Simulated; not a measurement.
MoPt3: equation of state with PBEsol

MoPt3:

```
Pt Mo
1.0
     3.97952    0.00000    0.00000
     0.00000    3.97952    0.00000
     0.00000    0.00000    3.97952
Pt Mo
3 1
Direct
  0.00000 0.50000 0.50000
  0.50000 0.00000 0.50000
  0.50000 0.50000 0.00000
  0.00000 0.00000 0.00000
```

The cell comes from a database or a generator and needn't be the stable form of this composition.

```
Program             : unnamed code
Task                : equation of state
Functional          : PBEsol
Potentials or basis : all-electron LAPW, scalar-relativistic
Basis error allowed : 0.001 eV/atom
k mesh              : 7 × 7 × 7
Occupations         : fermi-dirac, width 0.05 eV
Spin                : no spin polarisation
```

| Property | Result |
| --- | --- |
| Equilibrium volume | 15.01 Å³/atom |
| Bulk modulus | 293 GPa |
| Pressure derivative of the bulk modulus | 5.1 |

Energy against volume, from the lowest point:
| volume (Å³/atom) | energy (meV/atom) |
| --- | --- |
| 14.810 | 1.62 |
| 15.125 | 0.00 |
| 15.440 | 9.94 |
| 15.756 | 30.06 |
| 16.071 | 59.12 |
| 16.386 | 96.04 |
| 16.701 | 139.85 |

All runs of the series together: 2.4 min on 2 threads of Arm Neoverse V2, on a shared host.

Spin-orbit coupling is left out, which matters for the levels of Pt.
